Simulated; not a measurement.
# TmNbTe3: one candidate of a structure search, part 2 of 3

Aim: relax a trial structure of TmNbTe3 and see where it ends.

DFT PBE, scalar-relativistic, plane waves, PAW; 4f electrons in the core of a trivalent norm-conserving potential. The steps go on from the part before.

## Step 3: Coarse relaxation

input.yaml

```yaml
crystal:
  lattice:
    - [5.12580689, 0.0, 0.0]
    - [0.0, 5.12580689, 0.0]
    - [0.0, 0.0, 5.12580689]
  atoms:
    - { symbol: Tm, position: [0.0, 0.0, 0.0] }
    - { symbol: Nb, position: [0.5, 0.5, 0.5] }
    - { symbol: Te, position: [0.5, 0.5, 0.0] }
    - { symbol: Te, position: [0.5, 0.0, 0.5] }
    - { symbol: Te, position: [0.0, 0.5, 0.5] }
basis:
  ecutwfc: 690
kpoints:
  mp_grid: { grid: [4, 4, 4] }
hamiltonian:
  xc: pbe
  pseudopotentials:
    kind: paw
    paw: { Tm: "pseudopotentials/pbe/nc/lanthanide_3plus/Tm.nc.paw" }
scf:
  occupations: { method: gaussian, width: 0.1 }
  lower_state_search: "off"
output:
  forces: true
  stress: true
  eigenvalues: true
relax:
  adjacent_minimum: "off"
  f_tol: 0.04
  max_steps: 70
  cell: { stress_tol: 0.4 }
```

Run with:

```sh
$ dft run input.yaml --threads 1 --pin off --max-ram 2560MiB --backend cpu --events-out ev --progress --plain --runs-dir out
```

The log of the run:

```text
Warning: RAYON_NUM_THREADS=1 ignored (pool sized by the plan → 1); use --threads N
Tm: read from a norm-conserving record beside PAW files; such a site has no one-centre terms, and under a hybrid no exact exchange with its core (scaled_semilocal), whatever hamiltonian.pseudopotentials.frozen_core_exchange says
Engine: dft, x86_64-unknown-linux-gnu
Pseudopotentials: kind: paw
Pseudopotential: Tm, nc, valence charge 11, recommended cutoff 680.284656 eV (normal), <dir>
Pseudopotential: Nb, paw, valence charge 13, recommended cutoff 420 eV (normal), Nb.paw
Pseudopotential: Te, paw, valence charge 16, recommended cutoff 420 eV (normal), Te.paw
Functional definition: PBE
  parameter kappa = 0.804
  parameter beta = 0.06672455060314922
  exchange = pbe_x(kappa = kappa, mu = beta*pi^2/3)
  correlation = pbe_c(beta = beta)
Crystal: 5 atoms, lattice volume = 134.675 Å³
Basis set: ecut = 690 eV, 5497 PW (Γ), exchange–correlation on 90×90×90 points (8 copies of the dense FFT grid, shifted against one another)
Bands: 44, of which v1, the nominal top of the filled ones, is band 36 counted from 1 (35 counted from 0)
Symmetry: 48 space group operations
Space group: Pm-3m (ITA 221), of the structure as read, at distance tolerance 5.1e-5 Å
k-points: 10 of 64
Non-local potential: Tm, projectors of the file, l = 0: 2, l = 1: 2, l = 2: 2, l = 3: 1
Non-local potential: Nb, projectors of the file, l = 0: 3, l = 1: 2, l = 2: 2, l = 3: 1
Non-local potential: Te, projectors of the file, l = 0: 2, l = 1: 2, l = 2: 2, l = 3: 2
PAW form: soft (Blöchl's): semilocal exchange-correlation on the pseudo side does not see the compensation charge
PAW one-centre angular grid: Nb, 590 points (default); XC on 64 Gauss nodes
PAW one-centre angular grid: Te, 590 points (default); XC on 64 Gauss nodes
Initial density: superposition of atomic densities (chi_scale 0.1, normalization cell, long waves kept (reshape's long-wave potential 0.00 eV rms))
Initial wavefunctions: pseudopotential atomic-orbital guess
Functional: x = pbe(κ = 0.804, μ = 0.2195149727645171), c = pbe(β = 0.06672455060314922)
SCF iter   1: F=—  HF=-26739.635929 eV  |F-HF|=—  |Δ(HF+E_count)|=         —  Δρ=2.84e-2  dr2=1.96e0  ethr=3.10e-3  ⟨swp⟩=6.8  Hψ=1672  notcnv=0
preconditioner: auto → Kerker (q_TF=auto, 2.458 Å⁻¹)  [metal: Δε(μ)=0.056 eV  Ē_g=6.744 eV  σ=0.100 eV  W_gap=0.29  n_scr=32 (ndim 8)  ℏωp=16.3 eV  f_vac=0.000  D(μ)=6.85/eV (n_scr^D=80)]
SCF iter   2: F=—  HF=-26739.344049 eV  |F-HF|=—  |Δ(HF+E_count)|=   2.92e-1  Δρ=1.67e-2  dr2=6.19e-1  ethr=2.72e-3  ⟨swp⟩=1.7  Hψ=550  notcnv=0  defer=1
SCF iter   3: F=—  HF=-26739.200700 eV  |F-HF|=—  |Δ(HF+E_count)|=   1.43e-1  Δρ=3.04e-3  dr2=1.76e-2  ethr=8.60e-4  ⟨swp⟩=2.2  Hψ=618  notcnv=0  defer=17
SCF iter   4: F=—  HF=-26739.198837 eV  |F-HF|=—  |Δ(HF+E_count)|=   1.86e-3  Δρ=9.68e-4  dr2=2.63e-3  ethr=2.45e-5  ⟨swp⟩=2.7  Hψ=770  notcnv=0  defer=12
SCF iter   5: F=—  HF=-26739.198581 eV  |F-HF|=—  |Δ(HF+E_count)|=   2.56e-4  Δρ=2.19e-4  dr2=9.56e-5  ethr=3.66e-6  ⟨swp⟩=2.0  Hψ=522  notcnv=0  defer=12
SCF iter   6: F=—  HF=-26739.198544 eV  |F-HF|=—  |Δ(HF+E_count)|=   3.71e-5  Δρ=8.26e-5  dr2=1.41e-5  ethr=1.33e-7  ⟨swp⟩=2.8  Hψ=757  notcnv=0  defer=12
SCF iter   7: F=—  HF=-26739.198547 eV  |F-HF|=—  |Δ(HF+E_count)|=   3.12e-6  Δρ=2.31e-5  dr2=9.58e-7  ethr=1.96e-8  ⟨swp⟩=2.0  Hψ=586  notcnv=0  defer=12
SCF iter   8: F=-26739.198548 eV  HF=-26739.198548 eV  |F-HF|=3.89e-9  |Δ(HF+E_count)|=   1.64e-7  Δρ=5.91e-6  dr2=7.34e-8  ethr=1.39e-10  ⟨swp⟩=10.4  Hψ=2095  notcnv=0
SCF 1 converged in 8 iterations: F = -26739.198548 eV  dr2 = 7.34e-8
relax step   1: F+E_penalty+E_count = -26739.19854752 eV  Δ(F+E_penalty+E_count) = +0.000e0 eV  max|allowed force component| = 1.704e-29 eV/Å  Δτ_max = 0.0000 Å  P = +13.405 GPa  Ω = 134.675 Å³  (8 SCF iters, dr2 threshold 1.00e-7 eV, accepted)
Crystal: 5 atoms, lattice volume = 155.347 Å³
Basis set: ecut = 690 eV, 6403 PW (Γ), exchange–correlation on 90×90×90 points (8 copies of the dense FFT grid, shifted against one another)
Initial density: handed on by an earlier stage of this run
Initial wavefunctions: those handed on with the density
iter 1 solved again at ethr=1.60e-3 eV; its pass at ethr=3.10e-3 eV (dr2=1.16e0 eV) is discarded
SCF iter   1: F=—  HF=-26740.190567 eV  |F-HF|=—  |Δ(HF+E_count)|=         —  Δρ=1.56e-2  dr2=1.16e0  ethr=1.60e-3  ⟨swp⟩=1.0  Hψ=2272  notcnv=0
preconditioner: auto → Kerker (q_TF=auto, 2.400 Å⁻¹)  [metal: Δε(μ)=0.085 eV  Ē_g=6.289 eV  σ=0.100 eV  W_gap=0.44  n_scr=32 (ndim 8)  ℏωp=15.2 eV  f_vac=0.000  D(μ)=6.37/eV (n_scr^D=56)]
SCF iter   2: F=—  HF=-26740.076192 eV  |F-HF|=—  |Δ(HF+E_count)|=   1.14e-1  Δρ=8.00e-3  dr2=3.11e-1  ethr=1.60e-3  ⟨swp⟩=1.9  Hψ=466  notcnv=0
SCF iter   3: F=—  HF=-26740.034661 eV  |F-HF|=—  |Δ(HF+E_count)|=   4.15e-2  Δρ=1.56e-3  dr2=4.45e-3  ethr=4.32e-4  ⟨swp⟩=2.2  Hψ=596  notcnv=0
SCF iter   4: F=—  HF=-26740.034922 eV  |F-HF|=—  |Δ(HF+E_count)|=   2.61e-4  Δρ=4.22e-4  dr2=8.36e-4  ethr=6.18e-6  ⟨swp⟩=2.1  Hψ=625  notcnv=0
SCF iter   5: F=—  HF=-26740.034866 eV  |F-HF|=—  |Δ(HF+E_count)|=   5.62e-5  Δρ=1.53e-4  dr2=7.01e-5  ethr=1.16e-6  ⟨swp⟩=1.9  Hψ=479  notcnv=0
SCF iter   6: F=—  HF=-26740.034822 eV  |F-HF|=—  |Δ(HF+E_count)|=   4.39e-5  Δρ=4.33e-5  dr2=5.84e-6  ethr=9.73e-8  ⟨swp⟩=2.0  Hψ=585  notcnv=0
SCF iter   7: F=-26740.034823 eV  HF=-26740.034823 eV  |F-HF|=6.80e-8  |Δ(HF+E_count)|=   1.07e-6  Δρ=8.67e-6  dr2=3.00e-7  ethr=6.94e-10  ⟨swp⟩=7.5  Hψ=2056  notcnv=0
the search or the solves at the SCF's close seem to have found levels that the self-consistency loop had missed (the run counts 1). By its estimate they hold under 1e-12 electrons; where the run keeps them, the occupations were computed again with them
SCF 2 converged in 7 iterations: F = -26740.034823 eV  dr2 = 3.00e-7
relax step   2: F+E_penalty+E_count = -26740.03482275 eV  Δ(F+E_penalty+E_count) = -8.363e-1 eV  max|allowed force component| = 2.339e-29 eV/Å  Δτ_max = 0.0000 Å  P = +1.171 GPa  Ω = 155.347 Å³  energy of the carried Pulay correction = -8.542e-3 eV  (7 SCF iters, dr2 threshold 5.00e-7 eV, accepted)
Crystal: 5 atoms, lattice volume = 157.661 Å³
Basis set: ecut = 690 eV, 6451 PW (Γ), exchange–correlation on 90×90×90 points (8 copies of the dense FFT grid, shifted against one another)
iter 1 solved again at ethr=1.54e-5 eV; its pass at ethr=3.10e-3 eV (dr2=1.11e-2 eV) is discarded
SCF iter   1: F=—  HF=-26740.045684 eV  |F-HF|=—  |Δ(HF+E_count)|=         —  Δρ=1.55e-3  dr2=1.11e-2  ethr=1.54e-5  ⟨swp⟩=1.4  Hψ=2004  notcnv=0
preconditioner: auto → Kerker (q_TF=auto, 2.394 Å⁻¹)  [metal: Δε(μ)=0.073 eV  Ē_g=6.031 eV  σ=0.100 eV  W_gap=0.36  n_scr=32 (ndim 8)  ℏωp=15.1 eV  f_vac=0.000  D(μ)=8.66/eV (n_scr^D=80)]
SCF iter   2: F=—  HF=-26740.044651 eV  |F-HF|=—  |Δ(HF+E_count)|=   1.03e-3  Δρ=7.42e-4  dr2=2.65e-3  ethr=1.54e-5  ⟨swp⟩=1.2  Hψ=443  notcnv=0
SCF iter   3: F=—  HF=-26740.044286 eV  |F-HF|=—  |Δ(HF+E_count)|=   3.65e-4  Δρ=1.08e-4  dr2=2.10e-5  ethr=3.68e-6  ⟨swp⟩=2.0  Hψ=499  notcnv=0
SCF iter   4: F=—  HF=-26740.044243 eV  |F-HF|=—  |Δ(HF+E_count)|=   4.30e-5  Δρ=3.15e-5  dr2=2.84e-6  ethr=2.91e-8  ⟨swp⟩=2.1  Hψ=612  notcnv=0
iter 5 did not close the SCF: its close was put off for the readings that it lacked (scf_convergence_deferred on its scf_iter line)
SCF iter   5: F=-26740.044243 eV  HF=-26740.044243 eV  |F-HF|=6.24e-8  |Δ(HF+E_count)|=   4.98e-8  Δρ=1.08e-5  dr2=3.99e-7  ethr=3.94e-9  ⟨swp⟩=2.7  Hψ=810  notcnv=0
SCF iter   6: F=-26740.044243 eV  HF=-26740.044243 eV  |F-HF|=1.24e-8  |Δ(HF+E_count)|=  1.53e-10  Δρ=4.41e-6  dr2=4.87e-8  ethr=5.54e-10  ⟨swp⟩=3.2  Hψ=1842  notcnv=0
SCF 3 converged in 6 iterations: F = -26740.044243 eV  dr2 = 4.87e-8
relax step   3: F+E_penalty+E_count = -26740.04424324 eV  Δ(F+E_penalty+E_count) = -9.420e-3 eV  max|allowed force component| = 6.643e-30 eV/Å  Δτ_max = 0.0000 Å  P = +0.267 GPa  Ω = 157.661 Å³  energy of the carried Pulay correction = -9.424e-3 eV  (6 SCF iters, dr2 threshold 5.00e-7 eV, accepted)
Basis set: ecut = 690 eV, 6451 PW (Γ), exchange–correlation on 96×96×96 points (8 copies of the dense FFT grid, shifted against one another)
Initial wavefunctions: pseudopotential atomic-orbital guess (no wavefunctions were taken with the density)
iter 1 solved again at ethr=3.60e-7 eV; its pass at ethr=3.10e-3 eV (dr2=2.59e-4 eV) is discarded
SCF iter   1: F=—  HF=-26740.064857 eV  |F-HF|=—  |Δ(HF+E_count)|=         —  Δρ=5.00e-4  dr2=2.52e-5  ethr=3.60e-7  ⟨swp⟩=3.9  Hψ=2843  notcnv=0
preconditioner: auto → Kerker (q_TF=auto, 2.394 Å⁻¹)  [metal: Δε(μ)=0.016 eV  Ē_g=6.029 eV  σ=0.100 eV  W_gap=0.09  n_scr=32 (ndim 8)  ℏωp=15.1 eV  f_vac=0.000  D(μ)=8.86/eV (n_scr^D=80)]
SCF iter   2: F=—  HF=-26740.065068 eV  |F-HF|=—  |Δ(HF+E_count)|=   2.11e-4  Δρ=2.60e-4  dr2=6.91e-6  ethr=3.50e-8  ⟨swp⟩=2.0  Hψ=674  notcnv=0
SCF iter   3: F=—  HF=-26740.065146 eV  |F-HF|=—  |Δ(HF+E_count)|=   7.75e-5  Δρ=4.72e-6  dr2=5.25e-8  ethr=9.59e-9  ⟨swp⟩=2.0  Hψ=790  notcnv=0
SCF iter   4: F=—  HF=-26740.065264 eV  |F-HF|=—  |Δ(HF+E_count)|=   1.18e-4  Δρ=1.02e-6  dr2=3.52e-9  ethr=7.29e-11  ⟨swp⟩=2.0  Hψ=522  notcnv=0
iter 5 did not close the SCF: its close was put off for the readings that it lacked (scf_convergence_deferred on its scf_iter line)
SCF iter   5: F=-26740.065264 eV  HF=-26740.065264 eV  |F-HF|=2.18e-11  |Δ(HF+E_count)|=  1.31e-10  Δρ=3.16e-7  dr2=3.05e-10  ethr=4.89e-12  ⟨swp⟩=2.0  Hψ=656  notcnv=0
SCF iter   6: F=-26740.065264 eV  HF=-26740.065264 eV  |F-HF|=7.28e-12  |Δ(HF+E_count)|=  7.28e-11  Δρ=1.27e-7  dr2=3.91e-11  ethr=1.00e-12  ⟨swp⟩=3.5  Hψ=1432  notcnv=0
SCF 4 converged in 6 iterations: F = -26740.065264 eV  dr2 = 3.91e-11
relax step   4: F+E_penalty+E_count = -26740.06526373 eV  Δ(F+E_penalty+E_count) = -2.102e-2 eV  max|allowed force component| = 8.490e-30 eV/Å  Δτ_max = 0.0000 Å  P = +0.444 GPa  Ω = 157.661 Å³  stress off target by 4.44e-1 GPa  SCF on the basis re-selected at this cell (its energy is not comparable with the rows above)  (6 SCF iters)
basis re-selected at this cell: Δ(F+E_penalty+E_count) = -2.102e-2 eV, ΔP = +0.176 GPa vs the last step (what re-selecting the basis moved, of the pressure what is left beyond the Pulay correction that the steps carried, after the strain that the cell walked since its last selection, with what the two solves' SCF thresholds leave and, on support functions, any second-order correction that the steps lacked; it is no measure of the basis error at this ecutwfc). The dense FFT grid was sized anew with the basis: this SCF ran on 48×48×48 points, the steps before it on 45×45×45, so part of this shift can come from that change (see relax.cell in the input reference). This SCF's stress stands 4.44e-1 GPa from its target on what of the cell is left free (relax.cell.stress_tol is 4.00e-1 GPa) and its largest allowed force component is 8.49e-30 eV/Å (relax.f_tol is 4.00e-2 eV/Å): not within both, so this SCF does not close the relaxation
Crystal: 5 atoms, lattice volume = 158.820 Å³
Basis set: ecut = 690 eV, 6619 PW (Γ), exchange–correlation on 96×96×96 points (8 copies of the dense FFT grid, shifted against one another)
iter 1 solved again at ethr=3.88e-6 eV; its pass at ethr=3.10e-3 eV (dr2=2.80e-3 eV) is discarded
SCF iter   1: F=—  HF=-26740.066712 eV  |F-HF|=—  |Δ(HF+E_count)|=         —  Δρ=7.51e-4  dr2=2.64e-3  ethr=3.88e-6  ⟨swp⟩=2.3  Hψ=1974  notcnv=0
preconditioner: auto → Kerker (q_TF=auto, 2.391 Å⁻¹)  [metal: Δε(μ)=0.005 eV  Ē_g=6.000 eV  σ=0.100 eV  W_gap=0.03  n_scr=32 (ndim 8)  ℏωp=15.0 eV  f_vac=0.000  D(μ)=8.80/eV (n_scr^D=80)]
SCF iter   2: F=—  HF=-26740.066470 eV  |F-HF|=—  |Δ(HF+E_count)|=   2.42e-4  Δρ=3.54e-4  dr2=6.12e-4  ethr=3.67e-6  ⟨swp⟩=1.2  Hψ=444  notcnv=0
SCF iter   3: F=—  HF=-26740.066390 eV  |F-HF|=—  |Δ(HF+E_count)|=   8.05e-5  Δρ=5.54e-5  dr2=6.90e-6  ethr=8.49e-7  ⟨swp⟩=2.0  Hψ=491  notcnv=0
SCF iter   4: F=—  HF=-26740.066509 eV  |F-HF|=—  |Δ(HF+E_count)|=   1.19e-4  Δρ=1.75e-5  dr2=7.90e-7  ethr=9.59e-9  ⟨swp⟩=2.1  Hψ=644  notcnv=0
iter 5 did not close the SCF: its close was put off for the readings that it lacked (scf_convergence_deferred on its scf_iter line)
SCF iter   5: F=-26740.066509 eV  HF=-26740.066509 eV  |F-HF|=1.60e-9  |Δ(HF+E_count)|=   2.83e-8  Δρ=6.63e-6  dr2=1.39e-7  ethr=1.10e-9  ⟨swp⟩=2.8  Hψ=823  notcnv=0
SCF iter   6: F=-26740.066509 eV  HF=-26740.066509 eV  |F-HF|=2.55e-9  |Δ(HF+E_count)|=   1.42e-8  Δρ=2.32e-6  dr2=1.48e-8  ethr=1.93e-10  ⟨swp⟩=3.5  Hψ=1621  notcnv=0
SCF 5 converged in 6 iterations: F = -26740.066509 eV  dr2 = 1.48e-8
relax step   5: F+E_penalty+E_count = -26740.06650873 eV  Δ(F+E_penalty+E_count) = -1.245e-3 eV  max|allowed force component| = 6.521e-29 eV/Å  Δτ_max = 0.0000 Å  P = +0.026 GPa  Ω = 158.820 Å³  energy of the carried Pulay correction = -4.433e-4 eV  (6 SCF iters, dr2 threshold 4.92e-7 eV, accepted)
iter 1 solved again at ethr=3.59e-7 eV; its pass at ethr=3.10e-3 eV (dr2=2.59e-4 eV) is discarded
SCF iter   1: F=—  HF=-26740.066704 eV  |F-HF|=—  |Δ(HF+E_count)|=         —  Δρ=3.86e-5  dr2=5.69e-8  ethr=3.59e-7  ⟨swp⟩=4.0  Hψ=2858  notcnv=0
eigensolver tolerance schedule: the retry pair's looser diagonalisation over-reported the residual by 4542.99 of it (diagonalisation noise at 1.11 of the residual, at the tolerance the schedule requests for it); recorded, not acted on — ethr = c·dr2/N_el stays at c = 1.0e-1
preconditioner: auto → Kerker (q_TF=auto, 2.391 Å⁻¹)  [metal: Δε(μ)=0.007 eV  Ē_g=6.005 eV  σ=0.100 eV  W_gap=0.04  n_scr=32 (ndim 8)  ℏωp=15.0 eV  f_vac=0.000  D(μ)=8.90/eV (n_scr^D=80)]
SCF iter   2: F=—  HF=-26740.066857 eV  |F-HF|=—  |Δ(HF+E_count)|=   1.53e-4  Δρ=1.95e-5  dr2=1.82e-8  ethr=7.91e-11  ⟨swp⟩=3.8  Hψ=1047  notcnv=0
SCF iter   3: F=—  HF=-26740.066868 eV  |F-HF|=—  |Δ(HF+E_count)|=   1.07e-5  Δρ=1.16e-6  dr2=3.27e-9  ethr=2.53e-11  ⟨swp⟩=2.0  Hψ=596  notcnv=0
iter 4 did not close the SCF: its close was put off for the readings that it lacked (scf_convergence_deferred on its scf_iter line)
SCF iter   4: F=-26740.066868 eV  HF=-26740.066868 eV  |F-HF|=1.62e-8  |Δ(HF+E_count)|=   6.36e-9  Δρ=9.58e-7  dr2=1.23e-9  ethr=4.54e-12  ⟨swp⟩=1.8  Hψ=576  notcnv=0
iter 5 did not close the SCF: its close was put off for the readings that it lacked (scf_convergence_deferred on its scf_iter line)
SCF iter   5: F=-26740.066868 eV  HF=-26740.066868 eV  |F-HF|=5.82e-11  |Δ(HF+E_count)|=   1.64e-8  Δρ=2.90e-7  dr2=1.18e-10  ethr=1.71e-12  ⟨swp⟩=2.0  Hψ=786  notcnv=0
SCF iter   6: F=-26740.066868 eV  HF=-26740.066868 eV  |F-HF|=7.28e-12  |Δ(HF+E_count)|=  1.31e-10  Δρ=7.69e-8  dr2=7.03e-12  ethr=1.00e-12  ⟨swp⟩=2.5  Hψ=1340  notcnv=0
SCF 6 converged in 6 iterations: F = -26740.066868 eV  dr2 = 7.03e-12
relax step   6: F+E_penalty+E_count = -26740.06686807 eV  Δ(F+E_penalty+E_count) = -3.593e-4 eV  max|allowed force component| = 5.017e-29 eV/Å  Δτ_max = 0.0000 Å  P = +0.027 GPa  Ω = 158.820 Å³  stress off target by 2.71e-2 GPa  SCF on the basis re-selected at this cell (its energy is not comparable with the rows above)  (6 SCF iters)
basis re-selected at this cell: Δ(F+E_penalty+E_count) = -3.593e-4 eV, ΔP = +0.001 GPa vs the last step (what re-selecting the basis moved, of the pressure what is left beyond the Pulay correction that the steps carried, after the strain that the cell walked since its last selection, with what the two solves' SCF thresholds leave and, on support functions, any second-order correction that the steps lacked; it is no measure of the basis error at this ecutwfc). This SCF's stress stands 2.71e-2 GPa from its target on what of the cell is left free (relax.cell.stress_tol is 4.00e-1 GPa) and its largest allowed force component is 5.02e-29 eV/Å (relax.f_tol is 4.00e-2 eV/Å): within both
SCF converged after 6 iterations
Free energy (F): -26740.066868 eV
Harris-Foulkes:  -26740.066868 eV  (|F-HF|=7.28e-12)
Internal energy: -26740.022391 eV  (E = F + TS)
E sigma→0 (E₀):  -26740.044629 eV
Entropy (-TS):   -0.044477 eV (-8.895 meV/atom)
Fermi energy:    10.020901 eV
--- Per-component energies (eV) ---
  E_band       = -1098.470989
  E_kinetic    = 1240.067734
  E_local      = -6003.508264  (includes V_loc(G=0)·N_el)
  E_nonlocal   = -826.716223
  E_hartree    = 3236.498920
  E_xc         = -861.832760
  E_vxc        = -731.537781  (∫ρ·V_xc dr)
  E_paw        = -17062.076102  (= ΣΔE_a)
  E_vpaw       = -1249.774286  (= ΣTr[D̂ρ^β])
  E_aug_tail   = 0.000139  (compensation charges beyond the density's cutoff)
  E_ewald      = -6462.455835
  E_smearing   = -0.044477  (= −TS)
  E_closure    = 0.000000  (closes the sum)
  Σ components = -26740.066868   (vs F -26740.066868, Δ=0.00e0)
--- Forces (eV/Å), atoms counted from 1 ---
  atom   1  Tm     0.00000000    -0.00000000    -0.00000000
  atom   2  Nb     0.00000000    -0.00000000     0.00000000
  atom   3  Te    -0.00000000    -0.00000000     0.00000000
  atom   4  Te     0.00000000     0.00000000    -0.00000000
  atom   5  Te     0.00000000    -0.00000000     0.00000000
  max |Σ_I F_I| component: 9.15e-29 eV/Å
--- Stress (GPa, compression-positive) ---
        0.027055      -0.000000       0.000000
       -0.000000       0.027055       0.000000
        0.000000       0.000000       0.027055
  P = ⅓ Tr σ = 0.0271 GPa (0.271 kbar)
--- Band table (eV; the first three rows and the last of 10) ---
  k-point 0: bands = ["-45.7770", "-45.3409", "-27.0346", "-27.0346", "-27.0333", "-27.0150", "-27.0150", "-27.0133", "-27.0133", "-27.0133", "-27.0097", "-27.0052", "-27.0052", "-27.0052", "-26.9935", "-26.9935", "-26.9935", "-21.9139", "-21.9139", "-21.9139", "-17.9432", "-17.9432", "-17.9432", "-2.5731", "-1.0462", "-1.0462", "5.7161", "5.7161", "5.7161", "8.3903", "8.3903", "8.3903", "8.7478", "8.7478", "8.7478", "8.9707", "9.3582", "9.3582", "9.3582", "10.0226", "10.0226", "11.0551", "11.0551", "11.0551"]
  k-point 1: bands = ["-45.7768", "-45.3409", "-27.0428", "-27.0346", "-27.0337", "-27.0150", "-27.0143", "-27.0132", "-27.0132", "-27.0132", "-27.0103", "-27.0052", "-27.0036", "-27.0036", "-26.9953", "-26.9953", "-26.9935", "-21.9132", "-21.9132", "-21.9015", "-17.9437", "-17.9430", "-17.9430", "-2.3715", "-1.1284", "-1.0283", "5.3597", "5.8494", "5.8494", "7.3044", "7.3044", "7.4500", "7.7488", "8.8153", "8.9744", "8.9744", "10.1712", "10.2702", "10.2702", "10.5004", "10.5608", "10.9231", "11.4913", "11.5255"]
  k-point 2: bands = ["-45.7766", "-45.3409", "-27.0514", "-27.0346", "-27.0337", "-27.0149", "-27.0132", "-27.0132", "-27.0132", "-27.0131", "-27.0114", "-27.0053", "-26.9999", "-26.9999", "-26.9994", "-26.9994", "-26.9935", "-21.9125", "-21.9125", "-21.8891", "-17.9443", "-17.9429", "-17.9429", "-2.0990", "-1.2827", "-1.0101", "5.2386", "6.1433", "6.1433", "6.3218", "6.5968", "6.5968", "7.3438", "8.8906", "8.8920", "8.8920", "10.7004", "10.7848", "10.9716", "10.9716", "11.0580", "11.3900", "12.0576", "12.0597"]
  k-point 9: bands = ["-45.7758", "-45.3409", "-27.0524", "-27.0524", "-27.0524", "-27.0149", "-27.0140", "-27.0140", "-27.0140", "-27.0122", "-27.0122", "-27.0005", "-27.0005", "-27.0005", "-26.9974", "-26.9974", "-26.9974", "-21.8864", "-21.8864", "-21.8864", "-17.9439", "-17.9439", "-17.9439", "-1.1469", "-1.1469", "-1.1469", "3.8483", "5.0934", "5.0934", "5.0934", "5.7852", "5.7852", "8.7597", "10.0251", "10.0251", "10.0251", "10.7258", "10.7258", "10.7258", "11.0711", "11.0711", "11.0711", "11.3280", "11.3280"]
--- Relaxed structure (4 steps of the walk, 4 accepted, 2 SCFs on fresh bases) ---
  F+E_penalty+E_count = -26740.06686807 eV   max|allowed force component| = 5.017e-29 eV/Å   (the final SCF, on the basis selected at the relaxed cell)
  cell:  # Å, volume = 158.8199 Å³
    - [5.415455399421828, 1.1234591342258875e-33, -1.476546290696881e-33]
    - [1.380249793477519e-33, 5.415455399421828, -6.419766481290786e-35]
    - [-1.7333369499485123e-33, -6.419766481290786e-35, 5.415455399421828]
  atoms:
    - { symbol: Tm, position: [-7.952995114924715e-35, -3.913875548673153e-36, 5.870813323090462e-37] }
    - { symbol: Nb, position: [0.5000000000000001, 0.5000000000000001, 0.5000000000000001] }
    - { symbol: Te, position: [0.5000000000000001, 0.5000000000000001, 5.870813322891068e-37] }
    - { symbol: Te, position: [0.5000000000000001, -1.5655502195027292e-36, 0.5000000000000001] }
    - { symbol: Te, position: [2.0665262896973853e-35, 0.5000000000000001, 0.5000000000000001] }
```

It took 1.8 min on 1 thread of Intel Xeon at 2.50GHz (Skylake/Cascade Lake), shared host; peak memory 0.56 GiB.

Step by step:

| step | E - E(step 1) (eV/cell) | largest force component (eV/Å) | pressure (GPa) | volume (Å³) |
| --- | --- | --- | --- | --- |
| 1 | 0.0000 | 0.0000 | 13.41 | 134.67 |
| 2 | -0.8363 | 0.0000 | 1.17 | 155.35 |
| 3 | -0.8457 | 0.0000 | 0.27 | 157.66 |
| 4 | -0.8667 | 0.0000 | 0.44 | 157.66 |
| 5 | -0.8680 | 0.0000 | 0.03 | 158.82 |
| 6 | -0.8683 | 0.0000 | 0.03 | 158.82 |

Step 1 is the start. Steps 4, 6 each repeat the geometry before them on a plane-wave basis chosen anew, so the energy can jump there without any move.

|  | before | after | change |
| --- | --- | --- | --- |
| a (Å) | 5.126 | 5.415 | +5.7 % |
| b (Å) | 5.126 | 5.415 | +5.7 % |
| c (Å) | 5.126 | 5.415 | +5.7 % |
| volume (Å³/atom) | 26.93 | 31.76 | +17.9 % |
| shortest distance (Å) | 2.563 | 2.708 | +5.7 % |
| space group (0.01 Å) | Pm-3m | Pm-3m | same |

The run keeps the 48 symmetry operations of the start, so it could not have lowered the symmetry.

[end of part 2 of 3]
